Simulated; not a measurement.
# AlGa2H (singlet): one geometry, many settings, part 2 of 2

Gaussian basis; the settings change from run to run. Earlier steps stand in the parts before.

## 8. BCCD on RHF/def2-mTZVP

File in.yaml:

```yaml
crystal:
  periodic: [false, false, false]
  atoms:
    - {symbol: Al, position_ang: [0.000000, 0.600508, 3.133510]}
    - {symbol: Ga, position_ang: [0.000000, -0.494389, 0.729194]}
    - {symbol: Ga, position_ang: [0.000000, 0.244191, -1.960839]}
    - {symbol: H, position_ang: [0.000000, 1.232139, 1.316644]}
basis:
  gaussian: {orbitals: def2-mTZVP}
magnetization: {spin_polarized: false}
correlation: {method: bccd, electrons: outside_noble_gas}
```

The run is started by

```
> dft run in.yaml --threads 1 --pin off --events-out ev --progress --plain --max-ram 2393MiB
```

The program printed:

```text
Functional definition: HF
  name "HF"
  cite "Fock, Z. Phys. 61, 126 (1930) doi:10.1007/BF01340294"
  parent pbe
  exchange = exact_x
  correlation = 0
887 factors; integrals over basis functions are off by at most 5.7e-4 eV
mean field evaluation 1: about -111262.7358 eV, gradient 1.1e1 eV
mean field evaluation 2: about -111262.7753 eV, gradient 1.1e1 eV
mean field evaluation 4: about -111263.8502 eV, gradient 2.1e0 eV
mean field evaluation 8: about -111263.9105 eV, gradient 2.6e-1 eV
mean field evaluation 16: about -111263.9136 eV, gradient 1.9e-6 eV
mean field evaluation 32: about -111263.8493 eV, gradient 1.1e0 eV
mean field evaluation 64: about -111263.9135 eV, gradient 7.5e-2 eV
mean field evaluation 96: about -111263.9135 eV, gradient 7.5e-2 eV
mean field evaluation 128: about -111255.2084 eV, gradient 1.9e1 eV
mean field evaluation 160: about -111263.9136 eV, gradient 4.1e-4 eV
mean field evaluation 192: about -111265.3727 eV, gradient 3.8e-4 eV
mean field evaluation 224: about -111250.4103 eV, gradient 2.5e1 eV
mean field evaluation 256: about -111255.5084 eV, gradient 3.5e0 eV
mean field evaluation 288: about -111261.8930 eV, gradient 1.1e-3 eV
mean field evaluation 320: about -111263.9136 eV, gradient 1.9e-6 eV
mean field -111265.37274808 eV, -4088.9270301135 hartree, gradient 2.6e-6 eV, S^2 0.000000; 9 other end points of the search recorded, 0 dependent functions left out; unrestricted orbitals would lower it
determinant -111265.37274808 eV, -4088.9270301135 hartree, with singles and doubles -111270.38435288 eV, -4089.1112031929 hartree
determinant -111263.91357728 eV, -4088.8734065757 hartree, with singles and doubles -111269.58192572 eV, -4089.0817145389 hartree
determinant -111261.89302247 eV, -4088.7991525558 hartree, with singles and doubles -111267.32609551 eV, -4088.9988143076 hartree
33 core orbitals not correlated: weight in the atoms' cores, before any rotation towards them, 0.999 or more for the frozen orbitals, at most 0.001 for the correlated occupied ones
reference -111265.37274808 eV, -4088.9270301135 hartree; 5, 5 occupied and 59, 59 virtual orbitals, 887 factors
second order -3.80691686 eV of doubles, -0.00000000 eV of singles
cycle   1  -4.96242465 eV  change   -1.0e-1 eV  update   2.0e-2
cycle   2  -4.96901271 eV  change   -6.6e-3 eV  update   6.2e-3
cycle   3  -4.97068267 eV  change   -1.7e-3 eV  update   2.5e-3
cycle   4  -4.97178414 eV  change   -1.1e-3 eV  update   1.0e-3
cycle   5  -4.97210129 eV  change   -3.2e-4 eV  update   6.0e-4
cycle   6  -4.97216146 eV  change   -6.0e-5 eV  update   3.4e-4
cycle   7  -4.97220253 eV  change   -4.1e-5 eV  update   2.0e-4
cycle   8  -4.97221117 eV  change   -8.6e-6 eV  update   1.2e-4
cycle   9  -4.97218839 eV  change    2.3e-5 eV  update   5.9e-5
cycle  10  -4.97218681 eV  change    1.6e-6 eV  update   2.9e-5
cycle  11  -4.97219514 eV  change   -8.3e-6 eV  update   1.4e-5
cycle  12  -4.97219719 eV  change   -2.0e-6 eV  update   7.1e-6
Total energy: -111270.34494526 eV, -4089.1097549897 hartree
```

Wall time 20 s (1 thread of Arm Neoverse V1, shared host).

From the report: correlation -4.9722 eV; largest double amplitude 0.08.

## 9. MP2 on UHF/cc-pVDZ

in.yaml, as its differences from that of step 8:

```diff
@@ -8,4 +8,6 @@
 basis:
-  gaussian: {orbitals: def2-mTZVP}
-magnetization: {spin_polarized: false}
-correlation: {method: bccd, electrons: outside_noble_gas}
+  gaussian: {orbitals: cc-pVDZ}
+magnetization: {spin_polarized: true, initial_magnetization: 0}
+correlation: {method: mp2, electrons: outside_noble_gas}
+scf: {lower_state_search: off}
+output: {forces: true}
```

The command is unchanged.

The program printed:

```text
Functional definition: HF
  name "HF"
  cite "Fock, Z. Phys. 61, 126 (1930) doi:10.1007/BF01340294"
  parent pbe
  exchange = exact_x
  correlation = 0
these checks for a lower state are left out or cut short: starts, cluster_reference, orbital_swaps, neighbouring_geometries, increment
872 factors; integrals over basis functions are off by at most 1.1e-3 eV
mean field evaluation 1: about -111261.1713 eV, gradient 7.7e0 eV
mean field evaluation 2: about -111261.1758 eV, gradient 7.7e0 eV
mean field evaluation 4: about -111262.2724 eV, gradient 1.1e0 eV
mean field evaluation 8: about -111262.3335 eV, gradient 3.0e-2 eV
mean field evaluation 16: about -111262.5005 eV, gradient 1.1e0 eV
mean field evaluation 32: about -111263.1317 eV, gradient 5.0e-2 eV
mean field -111264.13137746 eV, -4088.8814105847 hartree, gradient 1.9e-6 eV, S^2 1.121161; 3 other end points of the search recorded, 0 dependent functions left out
33 core orbitals not correlated: weight in the atoms' cores, before any rotation towards them, 0.999 or more for the frozen orbitals, at most 0.001 for the correlated occupied ones
reference -111264.13137746 eV, -4088.8814105847 hartree; 5, 5 occupied and 39, 39 virtual orbitals, 872 factors
second order -3.63666196 eV of doubles, -0.00000000 eV of singles
the calculation of the forces begins
Total energy: -111267.76803942 eV, -4089.0150554466 hartree
Atom 0 at     0.000000     0.600508     3.133510 Å, force    -0.000000     0.030328    -0.029301 eV/Å
Atom 1 at     0.000000    -0.494389     0.729194 Å, force     0.000000     0.008791    -0.157624 eV/Å
Atom 2 at     0.000000     0.244191    -1.960839 Å, force    -0.000000    -0.026411     0.156031 eV/Å
Atom 3 at     0.000000     1.232139     1.316644 Å, force    -0.000000    -0.012708     0.030894 eV/Å
Dipole moment:     0.000000     0.006892    -0.457686 e Å
Checks for a lower state left out: starts, cluster_reference, orbital_swaps, neighbouring_geometries, increment
```

Wall time 16 s (1 thread of Arm Neoverse V1, shared host).

From the report: ⟨S²⟩ of the determinant 1.121 (pure singlet: 0.00). The determinant of MP2 (⟨S²⟩ 1.12) is far from a pure spin state, so its energy mixes those of several spin states; that is harmless only where they are near-degenerate.

## 10. The runs in one table

 † marks a result that the program doubts.

```csv
level,correlated,functions,energy (eV),time
"CASCI(4,8)/STO-3G †",,46,-109969.1586,20 s
BCCD(T) on RHF/cc-pVDZ,outside noble gas,77,-111269.2711,36 s
BCCD(T) on RHF/def2-mTZVP,outside noble gas,97,-111270.5486,26 s
BCCD(T) on RHF/6-31G,valence,73,-111259.0101,14 s
MP2 on RHF/cc-pVDZ,outside noble gas,77,-111267.8028,13 s
HF/cc-pVDZ (relativity set),,77,-112092.9026,6 s
BCCD on RHF/def2-mTZVP,outside noble gas,97,-111270.3449,20 s
MP2 on UHF/cc-pVDZ,outside noble gas,77,-111267.7680,16 s
```

## 11. Results

The summary covers parts 1 to 2.

| quantity | value |
| --- | --- |
| runs | 8 |
| quickest | HF/cc-pVDZ (relativity set), 6 s |
| slowest | BCCD(T) on RHF/cc-pVDZ, 36 s |

What this shows: Total energies in different bases, with other cores or another treatment of relativity can't be set against each other. «valence» and «outside noble gas» are the program's key words; the logs give how many orbitals each freezes, and for Ga to Kr the 3d shell needn't follow the word's plain sense. BCCD(T) on RHF/cc-pVDZ took 6 times as long as HF/cc-pVDZ (relativity set); the jobs differ in more than the method.
